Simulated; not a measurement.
**CH8BFSi2: single points with varied inputs**

How do the results and run time of CH8BFSi2 respond when the settings are drawn wide?

Computed with an electronic-structure code, Gaussian basis. Level: the settings change from run to run.

## Step 1: The molecule

The structure was relaxed beforehand with PBE0-D4 in a triple-zeta def2 set.

13 atoms, charge 0, spin multiplicity 1.

Atoms are counted from 1 here; the program's logs count them from 0.

Bond lengths: B1–Si2 1.989 Å, B1–H6 1.196 Å, B1–H7 1.195 Å, Si2–Si3 2.361 Å, Si2–H8 1.490 Å, Si2–H9 1.492 Å, Si3–C4 1.860 Å, Si3–F5 1.611 Å, Si3–H10 1.489 Å, C4–H11 1.093 Å, C4–H12 1.093 Å, C4–H13 1.092 Å. Angles: Si2–B1–H6 120.5°, Si2–B1–H7 121.2°, H6–B1–H7 118.1°, B1–Si2–Si3 104.5°, B1–Si2–H8 115.2°, B1–Si2–H9 114.4°, Si3–Si2–H8 108.0°, Si3–Si2–H9 105.2°, H8–Si2–H9 108.7°, Si2–Si3–C4 112.6°, Si2–Si3–F5 108.6°, Si2–Si3–H10 109.9°, C4–Si3–F5 108.6°, C4–Si3–H10 110.3°, F5–Si3–H10 106.7°, Si3–C4–H11 110.5°, Si3–C4–H12 110.0°, Si3–C4–H13 111.1° and more.

## Step 2: BLYP/def2-mTZVPP

Options: multiplicity 3, coordinates scaled by 1.25, D3(BJ) dispersion.

in.yaml

```yaml
crystal:
  periodic: [false, false, false]
  atoms:
    - {symbol: B, position_ang: [-0.968224, 3.046976, 1.267442]}
    - {symbol: Si, position_ang: [-1.519186, 0.763223, 0.453988]}
    - {symbol: Si, position_ang: [1.063984, -0.344844, -0.444528]}
    - {symbol: C, position_ang: [0.939621, -2.614516, -0.930730]}
    - {symbol: F, position_ang: [2.421608, -0.075621, 1.018478]}
    - {symbol: H, position_ang: [-0.859634, 4.187906, 0.308305]}
    - {symbol: H, position_ang: [-0.625715, 3.297485, 2.699071]}
    - {symbol: H, position_ang: [-2.224210, -0.388702, 1.737050]}
    - {symbol: H, position_ang: [-2.618332, 0.727448, -1.052218]}
    - {symbol: H, position_ang: [1.679847, 0.600992, -1.924343]}
    - {symbol: H, position_ang: [2.162005, -3.089739, -1.313959]}
    - {symbol: H, position_ang: [0.057604, -2.826347, -1.953031]}
    - {symbol: H, position_ang: [0.515881, -3.327512, 0.153103]}
basis:
  gaussian: {orbitals: def2-mTZVPP}
magnetization: {spin_polarized: true, initial_magnetization: 2}
hamiltonian: {xc: {name: BLYP}, dispersion: d3bj}
```

Command:

```
dft run in.yaml --threads 4 --pin off --events-out ev --progress --plain --max-ram 10444MiB
```

Output:

```text
Functional definition: BLYP
  name "BLYP"
  cite "Becke, Phys. Rev. A 38, 3098 (1988) doi:10.1103/PhysRevA.38.3098"
  cite "Lee, Yang & Parr, Phys. Rev. B 37, 785 (1988) doi:10.1103/PhysRevB.37.785"
  parameter beta = 0.0042
  parameter a = 0.04918
  parameter b = 0.132
  parameter c = 0.2533
  parameter d = 0.349
  exchange = b88_x(beta = beta)
  correlation = lyp_c(a = a, b = b, c = c, d = d)
1462 factors; their error is unknown
mean field evaluation 1: about -20293.7031 eV, gradient 4.9e1 eV
mean field evaluation 2: about -20098.3825 eV, gradient 1.9e2 eV
mean field evaluation 4: about -20301.4733 eV, gradient 2.5e1 eV
mean field evaluation 8: about -20305.6887 eV, gradient 2.0e0 eV
mean field evaluation 16: about -20305.6924 eV, gradient 7.8e-2 eV
mean field evaluation 32: about -20305.6925 eV, gradient 3.0e-5 eV
mean field evaluation 64: about -20304.4571 eV, gradient 1.7e0 eV
mean field -20305.69246562 eV, -746.2204344188 hartree, gradient 3.0e-5 eV, S^2 2.006381; 6 other end points of the search recorded, 0 dependent functions left out
reference -20305.69295330 eV, -746.2204523409 hartree; 29, 27 occupied and 127, 129 virtual orbitals, 1462 factors
Total energy: -20306.40265265 eV, -746.2465333107 hartree
```

Wall time 4.8 s (4 threads of AMD EPYC 7B13, shared host).

⟨S²⟩ 2.006.

## Step 3: PBE/6-31G

This run has atoms shaken by 0.15 Å, D3(BJ) dispersion.

in.yaml

```yaml
crystal:
  periodic: [false, false, false]
  atoms:
    - {symbol: B, position_ang: [-0.834270, 2.477459, 0.998273]}
    - {symbol: Si, position_ang: [-1.246663, 0.446755, 0.392945]}
    - {symbol: Si, position_ang: [0.856971, -0.370781, -0.442448]}
    - {symbol: C, position_ang: [0.838330, -2.152851, -0.363150]}
    - {symbol: F, position_ang: [1.771657, -0.384681, 0.830593]}
    - {symbol: H, position_ang: [-0.706739, 3.570080, 0.298389]}
    - {symbol: H, position_ang: [-0.599806, 2.443334, 2.264491]}
    - {symbol: H, position_ang: [-1.858460, -0.218529, 1.340519]}
    - {symbol: H, position_ang: [-2.090064, 0.452099, -0.869619]}
    - {symbol: H, position_ang: [1.219808, 0.523200, -1.757865]}
    - {symbol: H, position_ang: [1.604668, -2.490594, -0.977331]}
    - {symbol: H, position_ang: [0.075212, -2.085228, -1.826683]}
    - {symbol: H, position_ang: [0.629764, -2.716589, 0.000831]}
basis:
  gaussian: {orbitals: 6-31G}
hamiltonian: {xc: {name: PBE}, dispersion: d3bj}
output: {forces: true}
```

Same command.

Output (excerpt; [...] marks lines left out):

```text
Functional definition: PBE
  name "PBE"
  cite "Perdew, Burke & Ernzerhof, Phys. Rev. Lett. 77, 3865 (1996) doi:10.1103/PhysRevLett.77.3865"
  parent pbe
[...]
864 factors; integrals over basis functions are off by at most 2.8e-4 eV
[...]
mean field -20288.04157703 eV, -745.5717762272 hartree, gradient 8.8e-5 eV, S^2 0.000000; 0 other end points of the search recorded, 0 dependent functions left out
[...]
reference -20288.04161928 eV, -745.5717777799 hartree; 28, 28 occupied and 41, 41 virtual orbitals, 864 factors
Total energy: -20288.34844422 eV, -745.5830533885 hartree
Atom 0 at    -0.834270     2.477459     0.998273 Å, force     0.179513    -0.341665     0.511427 eV/Å
Atom 1 at    -1.246663     0.446755     0.392945 Å, force     2.600889     4.714485    -4.305238 eV/Å
Atom 2 at     0.856971    -0.370781    -0.442448 Å, force    -4.651612     1.511342    -3.168680 eV/Å
Atom 3 at     0.838330    -2.152851    -0.363150 Å, force    12.045846    36.538596   -30.868267 eV/Å
Atom 4 at     1.771657    -0.384681     0.830593 Å, force     4.875819     1.860037     5.301863 eV/Å
Atom 5 at    -0.706739     3.570080     0.298389 Å, force    -0.199479    -1.606975     0.932976 eV/Å
Atom 6 at    -0.599806     2.443334     2.264491 Å, force    -0.208035     0.526815    -1.401490 eV/Å
Atom 7 at    -1.858460    -0.218529     1.340519 Å, force    -2.197626    -2.841305     3.817847 eV/Å
Atom 8 at    -2.090064     0.452099    -0.869619 Å, force    -0.165269    -0.073467    -0.029629 eV/Å
Atom 9 at     1.219808     0.523200    -1.757865 Å, force     0.094965    -1.188678     1.147279 eV/Å
Atom 10 at     1.604668    -2.490594    -0.977331 Å, force     2.739659    -0.701671    -1.007724 eV/Å
Atom 11 at     0.075212    -2.085228    -1.826683 Å, force     0.760394    -0.628703     2.925706 eV/Å
Atom 12 at     0.629764    -2.716589     0.000831 Å, force   -15.875065   -37.768813    26.143928 eV/Å
Dipole moment:     0.032444    -0.212914    -0.324710 e Å
```

It took 0.9 s on 4 threads of AMD EPYC 7B13, shared host.

Largest force 49.326 eV/Å, dipole 1.87 D.

## Step 4: MP2/STO-3G

Options: atoms shaken by 0.03 Å.

in.yaml

```yaml
crystal:
  periodic: [false, false, false]
  atoms:
    - {symbol: B, position_ang: [-0.769310, 2.463542, 0.997159]}
    - {symbol: Si, position_ang: [-1.205882, 0.582521, 0.367646]}
    - {symbol: Si, position_ang: [0.827319, -0.284665, -0.375735]}
    - {symbol: C, position_ang: [0.777437, -2.122362, -0.712984]}
    - {symbol: F, position_ang: [1.923692, -0.014154, 0.813660]}
    - {symbol: H, position_ang: [-0.657290, 3.390405, 0.198715]}
    - {symbol: H, position_ang: [-0.488234, 2.668243, 2.133285]}
    - {symbol: H, position_ang: [-1.762136, -0.334472, 1.363876]}
    - {symbol: H, position_ang: [-2.065668, 0.527276, -0.847927]}
    - {symbol: H, position_ang: [1.355026, 0.451421, -1.551790]}
    - {symbol: H, position_ang: [1.733245, -2.446322, -1.066132]}
    - {symbol: H, position_ang: [0.031630, -2.219702, -1.540329]}
    - {symbol: H, position_ang: [0.450889, -2.675379, 0.084723]}
basis:
  gaussian: {orbitals: STO-3G}
hamiltonian: {xc: {name: HF}}
correlation: {method: mp2}
```

Same command.

Output:

```text
Functional definition: HF
  name "HF"
  cite "Fock, Z. Phys. 61, 126 (1930) doi:10.1007/BF01340294"
  parent pbe
  exchange = exact_x
  correlation = 0
506 factors; integrals over basis functions are off by at most 6.7e-5 eV
mean field evaluation 1: about -20016.7158 eV, gradient 2.2e1 eV
mean field evaluation 2: about -20016.8074 eV, gradient 2.2e1 eV
mean field evaluation 4: about -20019.2217 eV, gradient 1.4e0 eV
mean field evaluation 8: about -20019.2334 eV, gradient 2.1e-2 eV
mean field -20019.23343143 eV, -735.6932590814 hartree, gradient 1.3e-6 eV, S^2 0.000000; 0 other end points of the search recorded, 0 dependent functions left out
13 core orbitals not correlated: weight in the atoms' cores, before any rotation towards them, 1.000 or more for the frozen orbitals, at most 0.000 for the correlated occupied ones
reference -20019.23343143 eV, -735.6932590814 hartree; 15, 15 occupied and 13, 13 virtual orbitals, 506 factors
second order -4.69092508 eV of doubles, -0.00000000 eV of singles
Total energy: -20023.92435652 eV, -735.8656473985 hartree
```

Wall time 0.2 s (4 threads of AMD EPYC 7B13, shared host).

## Step 5: r2SCAN/6-31G

Set apart from the defaults: D3(BJ) with three-body dispersion.

in.yaml

```yaml
crystal:
  periodic: [false, false, false]
  atoms:
    - {symbol: B, position_ang: [-0.774579, 2.437581, 1.013954]}
    - {symbol: Si, position_ang: [-1.215349, 0.610579, 0.363190]}
    - {symbol: Si, position_ang: [0.851187, -0.275875, -0.355623]}
    - {symbol: C, position_ang: [0.751697, -2.091613, -0.744584]}
    - {symbol: F, position_ang: [1.937287, -0.060497, 0.814782]}
    - {symbol: H, position_ang: [-0.687708, 3.350325, 0.246644]}
    - {symbol: H, position_ang: [-0.500572, 2.637988, 2.159256]}
    - {symbol: H, position_ang: [-1.779368, -0.310961, 1.389640]}
    - {symbol: H, position_ang: [-2.094665, 0.581959, -0.841775]}
    - {symbol: H, position_ang: [1.343877, 0.480794, -1.539475]}
    - {symbol: H, position_ang: [1.729604, -2.471791, -1.051168]}
    - {symbol: H, position_ang: [0.046083, -2.261078, -1.562425]}
    - {symbol: H, position_ang: [0.412705, -2.662010, 0.122483]}
basis:
  gaussian: {orbitals: 6-31G}
hamiltonian: {xc: {name: r2SCAN}, dispersion: d3bjatm}
```

Same command.

Output:

```text
Functional definition: r2SCAN
  name "r2SCAN"
  cite "Furness, Kaplan, Ning, Perdew & Sun, J. Phys. Chem. Lett. 11, 8208 (2020) doi:10.1021/acs.jpclett.0c02405"
  cite "Furness, Kaplan, Ning, Perdew & Sun, J. Phys. Chem. Lett. 11, 9248 (2020) doi:10.1021/acs.jpclett.0c03077"
  parent r2scan
  parameter k0 = 0.174
  parameter k1 = 0.065
  parameter a1 = 4.9479
  exchange = r2scan_x(k0 = k0, k1 = k1, a1 = a1)
  correlation = r2scan_c
864 factors; integrals over basis functions are off by at most 2.4e-4 eV
mean field evaluation 1: about -20303.2839 eV, gradient 5.1e1 eV
mean field evaluation 2: about -20298.4300 eV, gradient 6.9e1 eV
mean field evaluation 4: about -20308.9265 eV, gradient 3.3e0 eV
mean field evaluation 8: about -20308.9275 eV, gradient 2.1e-1 eV
mean field evaluation 16: about -20308.9277 eV, gradient 1.6e-5 eV
mean field -20308.92765253 eV, -746.3393253450 hartree, gradient 1.6e-5 eV, S^2 0.000000; 0 other end points of the search recorded, 0 dependent functions left out
reference -20308.92766391 eV, -746.3393257629 hartree; 28, 28 occupied and 41, 41 virtual orbitals, 864 factors
Total energy: -20309.01068796 eV, -746.3423768407 hartree
```

Run time: 1.2 s. Hardware: 4 threads of AMD EPYC 7B13, shared host.

## Step 6: B97/ANO-RCC-VTZP

Options: multiplicity 3, atoms shaken by 0.15 Å.

in.yaml

```yaml
crystal:
  periodic: [false, false, false]
  atoms:
    - {symbol: B, position_ang: [-0.950144, 2.490860, 1.005424]}
    - {symbol: Si, position_ang: [-1.446679, 0.438761, 0.120950]}
    - {symbol: Si, position_ang: [0.840066, -0.098580, -0.553026]}
    - {symbol: C, position_ang: [0.812607, -2.148447, -0.787531]}
    - {symbol: F, position_ang: [2.044149, 0.141773, 0.833914]}
    - {symbol: H, position_ang: [-0.870893, 3.267615, 0.029709]}
    - {symbol: H, position_ang: [-0.537209, 2.382927, 2.272555]}
    - {symbol: H, position_ang: [-1.595943, -0.518488, 1.461243]}
    - {symbol: H, position_ang: [-1.979657, 0.578801, -0.616407]}
    - {symbol: H, position_ang: [1.741814, 0.301238, -1.609534]}
    - {symbol: H, position_ang: [1.543450, -2.697452, -1.072456]}
    - {symbol: H, position_ang: [-0.003018, -1.984777, -1.503287]}
    - {symbol: H, position_ang: [0.210047, -2.566970, 0.305831]}
basis:
  gaussian: {orbitals: ANO-RCC-VTZP}
magnetization: {spin_polarized: true, initial_magnetization: 2}
hamiltonian: {xc: {name: B97}}
output: {forces: true}
```

Same command.

Output (excerpt; [...] marks lines left out):

```text
Functional definition: B97
  name "B97"
  cite "Becke, J. Chem. Phys. 107, 8554 (1997) doi:10.1063/1.475007"
[...]
      + integral(e_c_pw_opposite_spin*poly(b97_u_opposite, cos0, cos1, cos2))
1884 factors; their error is unknown
[...]
mean field -20338.57156466 eV, -747.4287190222 hartree, gradient 7.5e-5 eV, S^2 2.007516; 0 other end points of the search recorded, 0 dependent functions left out
[...]
reference -20338.57163142 eV, -747.4287214755 hartree; 29, 27 occupied and 241, 243 virtual orbitals, 1884 factors
Total energy: -20338.57163142 eV, -747.4287214755 hartree
Relativity: scalar
Atom 0 at    -0.950144     2.490860     1.005424 Å, force     0.507576     0.299884     1.342042 eV/Å
Atom 1 at    -1.446679     0.438761     0.120950 Å, force    26.241516    -6.051004    34.870132 eV/Å
Atom 2 at     0.840066    -0.098580    -0.553026 Å, force     2.959252    -2.723438     3.513759 eV/Å
Atom 3 at     0.812607    -2.148447    -0.787531 Å, force    -7.930206     5.331747     5.503288 eV/Å
Atom 4 at     2.044149     0.141773     0.833914 Å, force    -2.602421    -0.133343    -2.368296 eV/Å
Atom 5 at    -0.870893     3.267615     0.029709 Å, force    -0.144226    -0.982335     0.772773 eV/Å
Atom 6 at    -0.537209     2.382927     2.272555 Å, force    -0.770318    -0.110434    -2.482870 eV/Å
Atom 7 at    -1.595943    -0.518488     1.461243 Å, force    -0.310833     1.183598    -1.941369 eV/Å
Atom 8 at    -1.979657     0.578801    -0.616407 Å, force   -24.744640     5.885901   -32.828278 eV/Å
Atom 9 at     1.741814     0.301238    -1.609534 Å, force    -0.163309     0.881606    -0.801449 eV/Å
Atom 10 at     1.543450    -2.697452    -1.072456 Å, force     5.008108    -3.397863    -1.826502 eV/Å
Atom 11 at    -0.003018    -1.984777    -1.503287 Å, force    -0.017428    -1.158856    -0.375723 eV/Å
Atom 12 at     0.210047    -2.566970     0.305831 Å, force     1.966929     0.974537    -3.377507 eV/Å
Dipole moment:    -0.708954    -0.341752    -0.578814 e Å
```

Wall time 23 s (4 threads of AMD EPYC 7B13, shared host); peak memory 1.5 GiB.

Largest force 44.059 eV/Å, dipole 4.69 D, ⟨S²⟩ 2.008.

(Part 1 of 2 ends here.)
